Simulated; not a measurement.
# PtF2: one candidate of a structure search, part 2 of 3

Where does this trial cell of PtF2 go when cell and atoms are let free?

DFT PBE, scalar-relativistic, plane waves, PAW. The steps go on from the part before.

## 3. Coarse relaxation

input.yaml

```yaml
crystal:
  lattice:
    - [0.0, 3.74100427, 3.74100427]
    - [3.74100427, 0.0, 3.74100427]
    - [3.74100427, 3.74100427, 0.0]
  atoms:
    - { symbol: Pt, position: [0.25, 0.25, 0.25] }
    - { symbol: Pt, position: [0.0, 0.0, 0.0] }
    - { symbol: F, position: [0.125, 0.125, 0.625] }
    - { symbol: F, position: [0.125, 0.625, 0.125] }
    - { symbol: F, position: [0.125, 0.125, 0.125] }
    - { symbol: F, position: [0.625, 0.125, 0.125] }
basis:
  ecutwfc: 420
kpoints:
  mp_grid: { grid: [4, 4, 4] }
hamiltonian:
  xc: pbe
scf:
  occupations: { method: gaussian, width: 0.1 }
  lower_state_search: "off"
output:
  forces: true
  stress: true
  eigenvalues: true
relax:
  adjacent_minimum: "off"
  f_tol: 0.04
  max_steps: 70
  cell: { stress_tol: 0.4 }
```

Command:

```
dft run input.yaml --threads 1 --pin off --max-ram 2560MiB --backend cpu --events-out ev --progress --plain --runs-dir out
```

Output:

```text
Warning: RAYON_NUM_THREADS=1 ignored (pool sized by the plan → 1); use --threads N
Engine: dft, aarch64-unknown-linux-gnu
Pseudopotentials: kind: paw
Pseudopotential: Pt, paw, valence charge 18, recommended cutoff 420 eV (normal), Pt.paw
Pseudopotential: F, paw, valence charge 7, recommended cutoff 420 eV (normal), F.paw
Functional definition: PBE
  parameter kappa = 0.804
  parameter beta = 0.06672455060314922
  exchange = pbe_x(kappa = kappa, mu = beta*pi^2/3)
  correlation = pbe_c(beta = beta)
Crystal: 6 atoms, lattice volume = 104.712 Å³
Basis set: ecut = 420 eV, 2085 PW (Γ), exchange–correlation on 72×72×72 points (8 copies of the dense FFT grid, shifted against one another)
Bands: 39, of which v1, the nominal top of the filled ones, is band 32 counted from 1 (31 counted from 0)
Symmetry: 48 space group operations
Space group: Fd-3m (ITA 227), of the structure as read, at distance tolerance 4.7e-5 Å
k-points: 8 of 64
Non-local potential: Pt, projectors of the file, l = 0: 3, l = 1: 2, l = 2: 2, l = 3: 1
Non-local potential: F, projectors of the file, l = 0: 2, l = 1: 2, l = 2: 1
PAW form: soft (Blöchl's): semilocal exchange-correlation on the pseudo side does not see the compensation charge
PAW one-centre angular grid: Pt, 590 points (default); XC on 64 Gauss nodes
PAW one-centre angular grid: F, 110 points (default); XC on 64 Gauss nodes
Initial density: superposition of atomic densities (neutral atoms: chi_scale 0, normalization atom), corrected by the library's trained network
Initial wavefunctions: pseudopotential atomic-orbital guess
Functional: x = pbe(κ = 0.804, μ = 0.2195149727645171), c = pbe(β = 0.06672455060314922)
SCF iter   1: F=—  HF=-28239.677417 eV  |F-HF|=—  |Δ(HF+E_count)|=         —  Δρ=3.37e-2  dr2=1.37e0  ethr=1.77e-3  ⟨swp⟩=6.0  Hψ=1261  notcnv=0
preconditioner: auto → Resta (q_TF=auto, 2.513 Å⁻¹)  ε∞=3.7  [insulator: Δε(μ)=0.417 eV  Ē_g=15.331 eV  σ=0.100 eV  W_gap=1.00  n_scr=26 (ndim 8)  ℏωp=25.1 eV  f_vac=0.423  D(μ)=0.06/eV (n_scr^D=0)  ε∞_Penn≈3.7]
SCF iter   2: F=—  HF=-28239.366911 eV  |F-HF|=—  |Δ(HF+E_count)|=   3.11e-1  Δρ=1.03e-2  dr2=7.26e-2  ethr=1.77e-3  ⟨swp⟩=2.1  Hψ=578  notcnv=0  defer=17
preconditioner: auto → LDOS  [insulator: Δε(μ)=0.179 eV  Ē_g=15.314 eV  σ=0.100 eV  W_gap=0.79  n_scr=26 (ndim 8)  ℏωp=25.1 eV  f_vac=0.412  D(μ)=1.90/eV (n_scr^D=14)  ε∞_Penn≈3.7  β→1.0]
SCF iter   3: F=—  HF=-28239.393756 eV  |F-HF|=—  |Δ(HF+E_count)|=   2.68e-2  Δρ=3.57e-3  dr2=3.13e-2  ethr=1.13e-4  ⟨swp⟩=2.2  Hψ=482  notcnv=0  defer=17
SCF iter   4: F=—  HF=-28239.402652 eV  |F-HF|=—  |Δ(HF+E_count)|=   8.90e-3  Δρ=8.87e-4  dr2=1.16e-3  ethr=4.89e-5  ⟨swp⟩=2.0  Hψ=398  notcnv=0  defer=17
SCF iter   5: F=—  HF=-28239.403514 eV  |F-HF|=—  |Δ(HF+E_count)|=   8.62e-4  Δρ=2.73e-4  dr2=5.57e-5  ethr=1.81e-6  ⟨swp⟩=2.2  Hψ=444  notcnv=0  defer=17
SCF iter   6: F=—  HF=-28239.403956 eV  |F-HF|=—  |Δ(HF+E_count)|=   4.41e-4  Δρ=8.82e-5  dr2=1.37e-5  ethr=8.70e-8  ⟨swp⟩=3.0  Hψ=557  notcnv=0  defer=17
SCF iter   7: F=—  HF=-28239.403959 eV  |F-HF|=—  |Δ(HF+E_count)|=   3.17e-6  Δρ=1.36e-5  dr2=2.09e-7  ethr=2.14e-8  ⟨swp⟩=2.0  Hψ=407  notcnv=0  defer=17
SCF iter   8: F=-28239.403959 eV  HF=-28239.403959 eV  |F-HF|=3.11e-9  |Δ(HF+E_count)|=   2.01e-7  Δρ=2.05e-6  dr2=6.28e-9  ethr=1.56e-10  ⟨swp⟩=10.5  Hψ=1285  notcnv=0
SCF 1 converged in 8 iterations: F = -28239.403959 eV  dr2 = 6.28e-9
relax step   1: F+E_penalty+E_count = -28239.40395924 eV  Δ(F+E_penalty+E_count) = +0.000e0 eV  max|allowed force component| = 4.626e-17 eV/Å  Δτ_max = 0.0000 Å  P = +156.808 GPa  Ω = 104.712 Å³  (8 SCF iters, dr2 threshold 1.00e-7 eV, accepted)
Crystal: 6 atoms, lattice volume = 120.784 Å³
Basis set: ecut = 420 eV, 2397 PW (Γ), exchange–correlation on 72×72×72 points (8 copies of the dense FFT grid, shifted against one another)
Initial density: handed on by an earlier stage of this run
Initial wavefunctions: those handed on with the density
iter 1 solved again at ethr=3.42e-4 eV; its pass at ethr=3.10e-3 eV (dr2=2.19e-1 eV) is discarded
SCF iter   1: F=—  HF=-28251.787503 eV  |F-HF|=—  |Δ(HF+E_count)|=         —  Δρ=2.00e-2  dr2=2.20e-1  ethr=3.42e-4  ⟨swp⟩=1.0  Hψ=1643  notcnv=0
preconditioner: auto → Resta (q_TF=auto, 2.454 Å⁻¹)  ε∞=3.7  [insulator: Δε(μ)=0.310 eV  Ē_g=14.175 eV  σ=0.100 eV  W_gap=0.97  n_scr=26 (ndim 8)  ℏωp=23.4 eV  f_vac=0.445  D(μ)=0.27/eV (n_scr^D=0)  ε∞_Penn≈3.7]
SCF iter   2: F=—  HF=-28251.744996 eV  |F-HF|=—  |Δ(HF+E_count)|=   4.25e-2  Δρ=5.77e-3  dr2=5.07e-2  ethr=3.42e-4  ⟨swp⟩=2.0  Hψ=553  notcnv=0
SCF iter   3: F=—  HF=-28251.745457 eV  |F-HF|=—  |Δ(HF+E_count)|=   4.61e-4  Δρ=3.17e-3  dr2=2.17e-2  ethr=7.92e-5  ⟨swp⟩=1.0  Hψ=312  notcnv=0
SCF iter   4: F=—  HF=-28251.751063 eV  |F-HF|=—  |Δ(HF+E_count)|=   5.61e-3  Δρ=9.63e-4  dr2=2.28e-3  ethr=3.38e-5  ⟨swp⟩=3.0  Hψ=549  notcnv=0
SCF iter   5: F=—  HF=-28251.753235 eV  |F-HF|=—  |Δ(HF+E_count)|=   2.17e-3  Δρ=3.57e-4  dr2=1.98e-4  ethr=3.57e-6  ⟨swp⟩=2.1  Hψ=449  notcnv=0
SCF iter   6: F=—  HF=-28251.754638 eV  |F-HF|=—  |Δ(HF+E_count)|=   1.40e-3  Δρ=6.73e-5  dr2=4.87e-6  ethr=3.09e-7  ⟨swp⟩=2.1  Hψ=445  notcnv=0
SCF iter   7: F=-28251.754666 eV  HF=-28251.754665 eV  |F-HF|=2.96e-7  |Δ(HF+E_count)|=   2.74e-5  Δρ=1.21e-5  dr2=1.14e-7  ethr=9.37e-10  ⟨swp⟩=9.6  Hψ=1459  notcnv=0
SCF 2 converged in 7 iterations: F = -28251.754666 eV  dr2 = 1.14e-7
relax step   2: F+E_penalty+E_count = -28251.75466575 eV  Δ(F+E_penalty+E_count) = -1.235e1 eV  max|allowed force component| = 4.009e-17 eV/Å  Δτ_max = 0.0000 Å  P = +94.218 GPa  Ω = 120.784 Å³  energy of the carried Pulay correction = -4.196e-2 eV  (7 SCF iters, dr2 threshold 6.00e-7 eV, accepted)
Crystal: 6 atoms, lattice volume = 138.423 Å³
Basis set: ecut = 420 eV, 2733 PW (Γ), exchange–correlation on 72×72×72 points (8 copies of the dense FFT grid, shifted against one another)
iter 1 solved again at ethr=2.42e-4 eV; its pass at ethr=3.10e-3 eV (dr2=1.55e-1 eV) is discarded
SCF iter   1: F=—  HF=-28259.557852 eV  |F-HF|=—  |Δ(HF+E_count)|=         —  Δρ=1.55e-2  dr2=1.55e-1  ethr=2.42e-4  ⟨swp⟩=1.0  Hψ=1624  notcnv=0
preconditioner: auto → LDOS  [metal: Δε(μ)=0.077 eV  Ē_g=13.261 eV  σ=0.100 eV  W_gap=0.42  n_scr=26 (ndim 8)  ℏωp=21.9 eV  f_vac=0.485  D(μ)=2.02/eV (n_scr^D=14)  β→1.0]
SCF iter   2: F=—  HF=-28259.557760 eV  |F-HF|=—  |Δ(HF+E_count)|=   9.23e-5  Δρ=1.03e-2  dr2=1.03e-1  ethr=2.42e-4  ⟨swp⟩=2.2  Hψ=610  notcnv=0
SCF iter   3: F=—  HF=-28259.528103 eV  |F-HF|=—  |Δ(HF+E_count)|=   2.97e-2  Δρ=8.14e-4  dr2=1.44e-3  ethr=1.61e-4  ⟨swp⟩=2.6  Hψ=590  notcnv=0  defer=8
SCF iter   4: F=—  HF=-28259.529446 eV  |F-HF|=—  |Δ(HF+E_count)|=   1.34e-3  Δρ=3.68e-4  dr2=3.90e-4  ethr=2.26e-6  ⟨swp⟩=2.0  Hψ=481  notcnv=0  defer=8
SCF iter   5: F=—  HF=-28259.531196 eV  |F-HF|=—  |Δ(HF+E_count)|=   1.75e-3  Δρ=1.38e-4  dr2=5.13e-5  ethr=6.10e-7  ⟨swp⟩=2.0  Hψ=435  notcnv=0  defer=8
SCF iter   6: F=—  HF=-28259.531203 eV  |F-HF|=—  |Δ(HF+E_count)|=   6.87e-6  Δρ=3.29e-5  dr2=1.19e-6  ethr=8.02e-8  ⟨swp⟩=2.0  Hψ=435  notcnv=0  defer=8
SCF iter   7: F=-28259.531203 eV  HF=-28259.531203 eV  |F-HF|=9.71e-10  |Δ(HF+E_count)|=   2.78e-7  Δρ=2.42e-6  dr2=4.72e-9  ethr=9.37e-10  ⟨swp⟩=7.2  Hψ=1323  notcnv=0
SCF 3 converged in 7 iterations: F = -28259.531203 eV  dr2 = 4.72e-9
relax step   3: F+E_penalty+E_count = -28259.53120339 eV  Δ(F+E_penalty+E_count) = -7.777e0 eV  max|allowed force component| = 1.095e-16 eV/Å  Δτ_max = 0.0000 Å  P = +51.481 GPa  Ω = 138.423 Å³  energy of the carried Pulay correction = -8.168e-2 eV  (7 SCF iters, dr2 threshold 6.00e-7 eV, accepted)
[... from here on, the SCF cycles and remarks between the steps are left out ...]
relax step   4: F+E_penalty+E_count = -28263.79394793 eV  Δ(F+E_penalty+E_count) = -4.263e0 eV  max|allowed force component| = 5.089e-17 eV/Å  Δτ_max = 0.0000 Å  P = +19.911 GPa  Ω = 158.217 Å³  energy of the carried Pulay correction = -1.200e-1 eV  (7 SCF iters, dr2 threshold 6.00e-7 eV, accepted)
relax step   5: F+E_penalty+E_count = -28264.74510283 eV  Δ(F+E_penalty+E_count) = -9.512e-1 eV  max|allowed force component| = 4.009e-17 eV/Å  Δτ_max = 0.0000 Å  P = +0.652 GPa  Ω = 173.855 Å³  energy of the carried Pulay correction = -1.466e-1 eV  (7 SCF iters, dr2 threshold 6.00e-7 eV, accepted)
relax step   6: F+E_penalty+E_count = -28264.74533391 eV  Δ(F+E_penalty+E_count) = -2.311e-4 eV  max|allowed force component| = 6.476e-17 eV/Å  Δτ_max = 0.0000 Å  P = -0.010 GPa  Ω = 174.438 Å³  energy of the carried Pulay correction = -1.475e-1 eV  (5 SCF iters, dr2 threshold 6.00e-7 eV, accepted)
relax step   7: F+E_penalty+E_count = -28267.73422886 eV  Δ(F+E_penalty+E_count) = -2.989e0 eV  max|allowed force component| = 4.626e-17 eV/Å  Δτ_max = 0.0000 Å  P = +18.581 GPa  Ω = 174.438 Å³  stress off target by 1.86e1 GPa  SCF on the basis re-selected at this cell (its energy is not comparable with the rows above)  (8 SCF iters)
relax step   8: F+E_penalty+E_count = -28269.16145676 eV  Δ(F+E_penalty+E_count) = -1.427e0 eV  max|allowed force component| = 2.352e-17 eV/Å  Δτ_max = 0.0000 Å  P = +9.925 GPa  Ω = 191.386 Å³  energy of the carried Pulay correction = -4.807e-2 eV  (6 SCF iters, dr2 threshold 6.00e-7 eV, accepted)
relax step   9: F+E_penalty+E_count = -28269.87004136 eV  Δ(F+E_penalty+E_count) = -7.086e-1 eV  max|allowed force component| = 1.581e-17 eV/Å  Δτ_max = 0.0000 Å  P = +1.372 GPa  Ω = 215.313 Å³  energy of the carried Pulay correction = -1.409e-1 eV  (6 SCF iters, dr2 threshold 6.00e-7 eV, accepted)
relax step  10: F+E_penalty+E_count = -28269.87511820 eV  Δ(F+E_penalty+E_count) = -5.077e-3 eV  max|allowed force component| = 1.195e-17 eV/Å  Δτ_max = 0.0000 Å  P = +0.119 GPa  Ω = 219.717 Å³  energy of the carried Pulay correction = -1.561e-1 eV  (5 SCF iters, dr2 threshold 6.00e-7 eV, accepted)
relax step  11: F+E_penalty+E_count = -28270.19102186 eV  Δ(F+E_penalty+E_count) = -3.159e-1 eV  max|allowed force component| = 2.197e-17 eV/Å  Δτ_max = 0.0000 Å  P = +1.937 GPa  Ω = 219.717 Å³  stress off target by 1.94e0 GPa  SCF on the basis re-selected at this cell (its energy is not comparable with the rows above)  (7 SCF iters)
relax step  12: F+E_penalty+E_count = -28270.23457361 eV  Δ(F+E_penalty+E_count) = -4.355e-2 eV  max|allowed force component| = 1.966e-17 eV/Å  Δτ_max = 0.0000 Å  P = +0.643 GPa  Ω = 226.742 Å³  energy of the carried Pulay correction = -1.222e-2 eV  (6 SCF iters, dr2 threshold 6.00e-7 eV, accepted)
relax step  13: F+E_penalty+E_count = -28270.18021624 eV  Δ(F+E_penalty+E_count) = +5.436e-2 eV  max|allowed force component| = 1.658e-17 eV/Å  Δτ_max = 0.0000 Å  P = -1.170 GPa  Ω = 239.064 Å³  energy of the carried Pulay correction = -4.300e-2 eV  (6 SCF iters, dr2 threshold 6.00e-7 eV, rejected (line search))
relax step  14: F+E_penalty+E_count = -28270.23445691 eV  Δ(F+E_penalty+E_count) = +1.167e-4 eV  max|allowed force component| = 1.079e-17 eV/Å  Δτ_max = 0.0000 Å  P = +0.037 GPa  Ω = 230.482 Å³  energy of the carried Pulay correction = -2.017e-2 eV  (7 SCF iters, accepted)
iter 1 solved again at ethr=1.02e-7 eV; its pass at ethr=3.10e-3 eV (dr2=6.56e-5 eV) is discarded
SCF iter   1: F=—  HF=-28270.253980 eV  |F-HF|=—  |Δ(HF+E_count)|=         —  Δρ=4.06e-4  dr2=5.33e-5  ethr=1.02e-7  ⟨swp⟩=3.4  Hψ=2002  notcnv=0
preconditioner: auto → LDOS  [insulator: Δε(μ)=0.099 eV  Ē_g=10.570 eV  σ=0.100 eV  W_gap=0.51  n_scr=50 (ndim 8)  ℏωp=16.9 eV  f_vac=0.582  D(μ)=4.47/eV (n_scr^D=26)  ε∞_Penn≈3.6  β→1.0]
SCF iter   2: F=—  HF=-28270.256053 eV  |F-HF|=—  |Δ(HF+E_count)|=   2.07e-3  Δρ=1.63e-4  dr2=2.82e-5  ethr=8.32e-8  ⟨swp⟩=2.0  Hψ=507  notcnv=0
SCF iter   3: F=—  HF=-28270.256028 eV  |F-HF|=—  |Δ(HF+E_count)|=   2.42e-5  Δρ=2.36e-5  dr2=7.90e-7  ethr=4.41e-8  ⟨swp⟩=2.1  Hψ=500  notcnv=0
SCF iter   4: F=—  HF=-28270.255863 eV  |F-HF|=—  |Δ(HF+E_count)|=   1.66e-4  Δρ=1.06e-5  dr2=1.96e-7  ethr=1.23e-9  ⟨swp⟩=2.0  Hψ=557  notcnv=0
SCF iter   5: F=—  HF=-28270.255862 eV  |F-HF|=—  |Δ(HF+E_count)|=   1.18e-7  Δρ=6.52e-6  dr2=7.29e-8  ethr=3.06e-10  ⟨swp⟩=1.2  Hψ=314  notcnv=0
SCF iter   6: F=—  HF=-28270.255862 eV  |F-HF|=—  |Δ(HF+E_count)|=   4.50e-8  Δρ=1.46e-6  dr2=3.93e-9  ethr=1.14e-10  ⟨swp⟩=2.1  Hψ=423  notcnv=0
SCF iter   7: F=-28270.255862 eV  HF=-28270.255862 eV  |F-HF|=3.64e-11  |Δ(HF+E_count)|=   4.16e-9  Δρ=1.34e-7  dr2=2.97e-11  ethr=6.00e-12  ⟨swp⟩=5.6  Hψ=1039  notcnv=0
SCF 15 converged in 7 iterations: F = -28270.255862 eV  dr2 = 2.97e-11
relax step  15: F+E_penalty+E_count = -28270.25586246 eV  Δ(F+E_penalty+E_count) = -2.141e-2 eV  max|allowed force component| = 1.889e-17 eV/Å  Δτ_max = 0.0000 Å  P = +0.077 GPa  Ω = 230.482 Å³  stress off target by 7.70e-2 GPa  SCF on the basis re-selected at this cell (its energy is not comparable with the rows above)  (7 SCF iters)
basis re-selected at this cell: Δ(F+E_penalty+E_count) = -2.141e-2 eV, ΔP = +0.040 GPa vs the last step (what re-selecting the basis moved, of the pressure what is left beyond the Pulay correction that the steps carried, after the strain that the cell walked since its last selection, with what the two solves' SCF thresholds leave and, on support functions, any second-order correction that the steps lacked; it is no measure of the basis error at this ecutwfc). This SCF's stress stands 7.70e-2 GPa from its target on what of the cell is left free (relax.cell.stress_tol is 4.00e-1 GPa) and its largest allowed force component is 1.89e-17 eV/Å (relax.f_tol is 4.00e-2 eV/Å): within both
SCF converged after 7 iterations
Free energy (F): -28270.255862 eV
Harris-Foulkes:  -28270.255862 eV  (|F-HF|=3.64e-11)
Internal energy: -28270.233549 eV  (E = F + TS)
E sigma→0 (E₀):  -28270.244706 eV
Entropy (-TS):   -0.022314 eV (-3.719 meV/atom)
Fermi energy:    -0.230644 eV
--- Per-component energies (eV) ---
  E_band       = -1365.799743
  E_kinetic    = 2087.595739
  E_local      = -13012.043584  (includes V_loc(G=0)·N_el)
  E_nonlocal   = 702.694273
  E_hartree    = 5346.595307
  E_xc         = -830.760746
  E_vxc        = -998.214093  (∫ρ·V_xc dr)
  E_paw        = -19709.550328  (= ΣΔE_a)
  E_vpaw       = -839.031140  (= ΣTr[D̂ρ^β])
  E_aug_tail   = 0.008620  (compensation charges beyond the density's cutoff)
  E_ewald      = -2854.772829
  E_smearing   = -0.022314  (= −TS)
  E_closure    = -0.000000  (closes the sum)
  Σ components = -28270.255862   (vs F -28270.255862, Δ=0.00e0)
--- Forces (eV/Å), atoms counted from 1 ---
  atom   1  Pt     0.00000000    -0.00000000     0.00000000
  atom   2  Pt     0.00000000    -0.00000000    -0.00000000
  atom   3  F     -0.00000000    -0.00000000     0.00000000
  atom   4  F      0.00000000    -0.00000000    -0.00000000
  atom   5  F     -0.00000000     0.00000000    -0.00000000
  atom   6  F      0.00000000     0.00000000    -0.00000000
  max |Σ_I F_I| component: 1.27e-17 eV/Å
--- Stress (GPa, compression-positive) ---
        0.077029       0.000000       0.000000
       -0.000000       0.077029       0.000000
        0.000000       0.000000       0.077029
  P = ⅓ Tr σ = 0.0770 GPa (0.770 kbar)
--- Band table (eV; the first three rows and the last of 8) ---
  k-point 0: bands = ["-97.9626", "-97.9626", "-52.2453", "-52.2453", "-52.2453", "-52.2431", "-52.2431", "-52.2431", "-23.7060", "-23.5792", "-23.5792", "-23.5792", "-7.5672", "-7.1109", "-7.1109", "-7.1109", "-5.4944", "-5.4944", "-4.9526", "-4.9526", "-4.9526", "-4.3953", "-4.3953", "-4.3953", "-2.1352", "-2.1352", "-1.7867", "-1.7867", "-1.7867", "-0.8050", "-0.8050", "0.2088", "0.2088", "0.2088", "0.7346", "4.8322", "5.8643", "7.2960", "7.2960"]
  k-point 1: bands = ["-97.9626", "-97.9626", "-52.2454", "-52.2454", "-52.2451", "-52.2433", "-52.2431", "-52.2431", "-23.6929", "-23.5926", "-23.5792", "-23.5792", "-7.5185", "-7.1527", "-7.1066", "-7.1066", "-5.4343", "-5.4343", "-5.0041", "-4.9625", "-4.9625", "-4.5314", "-4.5314", "-4.3949", "-2.0162", "-2.0162", "-1.6673", "-1.6673", "-1.5579", "-0.9030", "-0.9030", "-0.2887", "0.1331", "0.1331", "1.2717", "4.2127", "5.5844", "6.9095", "6.9095"]
  k-point 2: bands = ["-97.9626", "-97.9626", "-52.2454", "-52.2454", "-52.2449", "-52.2436", "-52.2431", "-52.2431", "-23.6747", "-23.6112", "-23.5792", "-23.5792", "-7.4536", "-7.2105", "-7.1025", "-7.1025", "-5.3511", "-5.3511", "-5.0537", "-4.9881", "-4.9881", "-4.6661", "-4.6661", "-4.3946", "-1.9551", "-1.9551", "-1.3610", "-1.3610", "-1.1397", "-1.1397", "-1.0250", "-0.9479", "0.0580", "0.0580", "1.8653", "3.3828", "5.4185", "6.7561", "6.7561"]
  k-point 7: bands = ["-97.9626", "-97.9626", "-52.2454", "-52.2454", "-52.2442", "-52.2442", "-52.2430", "-52.2430", "-23.6431", "-23.6431", "-23.5792", "-23.5792", "-7.3352", "-7.3352", "-7.0942", "-7.0942", "-5.2684", "-5.2684", "-5.1321", "-5.1321", "-4.7888", "-4.7888", "-4.6160", "-4.6160", "-1.6612", "-1.6612", "-1.4740", "-1.4740", "-1.1698", "-1.1698", "-0.9380", "-0.9380", "-0.1476", "-0.1476", "2.7508", "2.7508", "5.1228", "5.1228", "7.2799"]
--- Relaxed structure (12 steps of the walk, 11 accepted, 3 SCFs on fresh bases) ---
  F+E_penalty+E_count = -28270.25586246 eV   max|allowed force component| = 1.889e-17 eV/Å   (the final SCF, on the basis selected at the relaxed cell)
  cell:  # Å, volume = 230.4818 Å³
    - [-1.2451815241600637e-32, 4.866337045820656, 4.866337045820656]
    - [4.866337045820656, 4.369281354420006e-33, 4.866337045820656]
    - [4.866337045820656, 4.866337045820656, -5.069099020850973e-33]
  atoms:
    - { symbol: Pt, position: [0.25, 0.25, 0.25] }
    - { symbol: Pt, position: [1.6667289156310883e-34, -4.821766257014066e-34, 1.0504883404351338e-33] }
    - { symbol: F, position: [0.125, 0.125, 0.625] }
    - { symbol: F, position: [0.125, 0.625, 0.125] }
    - { symbol: F, position: [0.125, 0.125, 0.125] }
    - { symbol: F, position: [0.625, 0.125, 0.125] }
```

Wall time 51 s (1 thread of Arm Neoverse V1, shared host); peak memory 0.45 GiB.

The steps of the relaxation:

| step | E - E(step 1) (eV/cell) | largest force component (eV/Å) | pressure (GPa) | volume (Å³) |
| --- | --- | --- | --- | --- |
| 1 | 0.0000 | 0.0000 | 156.81 | 104.71 |
| 2 | -12.3507 | 0.0000 | 94.22 | 120.78 |
| 3 | -20.1272 | 0.0000 | 51.48 | 138.42 |
| 4 | -24.3900 | 0.0000 | 19.91 | 158.22 |
| 5 | -25.3411 | 0.0000 | 0.65 | 173.86 |
| 6 | -25.3414 | 0.0000 | -0.01 | 174.44 |
| 7 | -28.3303 | 0.0000 | 18.58 | 174.44 |
| 8 | -29.7575 | 0.0000 | 9.93 | 191.39 |
| 9 | -30.4661 | 0.0000 | 1.37 | 215.31 |
| 10 | -30.4712 | 0.0000 | 0.12 | 219.72 |
| 11 | -30.7871 | 0.0000 | 1.94 | 219.72 |
| 12 | -30.8306 | 0.0000 | 0.64 | 226.74 |
| 13 | -30.7763 | 0.0000 | -1.17 | 239.06 |
| 14 | -30.8305 | 0.0000 | 0.04 | 230.48 |
| 15 | -30.8519 | 0.0000 | 0.08 | 230.48 |

Step 1 is the start. Steps 7, 11, 15 each repeat the geometry before them on a plane-wave basis chosen anew, so the energy can jump there without any move. Step 13 was tried and not accepted.

Lengths and angles in the start's conventional setting:

|  | before | after | change |
| --- | --- | --- | --- |
| a (Å) | 7.482 | 9.733 | +30.1 % |
| b (Å) | 7.482 | 9.733 | +30.1 % |
| c (Å) | 7.482 | 9.733 | +30.1 % |
| volume (Å³/atom) | 17.45 | 38.41 | +120.1 % |
| shortest distance (Å) | 1.620 | 2.107 | +30.1 % |
| space group (0.01 Å) | Fd-3m | Fd-3m | same |

The run keeps the 48 symmetry operations of the start, so it could not have lowered the symmetry.

## 4. Spin check on a coarse mesh

input.yaml

```yaml
crystal:
  lattice:
    - [0.0, 4.8663370458, 4.8663370458]
    - [4.8663370458, 0.0, 4.8663370458]
    - [4.8663370458, 4.8663370458, 0.0]
  atoms:
    - { symbol: Pt, position: [0.75, 0.75, 0.75], spin: 1.0 }
    - { symbol: Pt, position: [0.5, 0.5, 0.5], spin: 1.0 }
    - { symbol: F, position: [0.625, 0.625, 0.125] }
    - { symbol: F, position: [0.625, 0.125, 0.625] }
    - { symbol: F, position: [0.625, 0.625, 0.625] }
    - { symbol: F, position: [0.125, 0.625, 0.625] }
basis:
  ecutwfc: 420
kpoints:
  mp_grid: { grid: [4, 4, 4] }
hamiltonian:
  xc: pbe
scf:
  occupations: { method: gaussian, width: 0.1 }
  lower_state_search: "off"
output:
  forces: true
  stress: true
  eigenvalues: true
  populations: true
magnetization:
  spin_polarized: true
```

Command:

```
dft run input.yaml --threads 1 --pin off --max-ram 2560MiB --backend cpu --events-out ev --progress --plain --runs-dir out
```

Output, cut to the lines that bear on the results:

```text
[...]
SCF converged after 15 iterations
Magnetization: -0.0000 μB (32.0000 up, 32.0000 down)
Absolute magnetization: 0.0000 μB (∫|ρ↑−ρ↓|, with the PAW one-centre terms)
Spin contamination: 0.0000 ħ² per cell (⟨S²⟩ above its minimum at these occupations)
[...]
       -0.000000       0.077029       0.000000
        0.000000       0.000000       0.077029
  P = ⅓ Tr σ = 0.0770 GPa (0.770 kbar)
--- Band table (eV; the first three rows and the last of 16) ---
[...]
--- Löwdin populations: 6 sites ---
  site symbol       q [e]    m [muB]
     0     Pt     16.8738    -0.0000
     1     Pt     16.8738    -0.0000
     2      F      7.4940    -0.0000
     3      F      7.4940    -0.0000
     4      F      7.4940    -0.0000
     5      F      7.4940    -0.0000
  spilling = 0.004321 (of n_electrons = 64.000000)
```

Wall time 15 s (1 thread of Arm Neoverse V1, shared host); peak memory 0.51 GiB.

Per atom:

```csv
atom,Löwdin electrons
Pt1,16.87
Pt2,16.87
F3,7.49
F4,7.49
F5,7.49
F6,7.49
```

The Löwdin counts miss 0.28 of the 64 electrons, which the atomic orbitals do not span, so they are no charges.

The same cell is solved with trial moments on Pt. The largest site moment that stays is 0.00 μB and the cell's total 0.00 μB. The workflow keeps spin only above 0.25 μB on a site, so the next run goes without spin.

(Continued in part 3 of 3.)
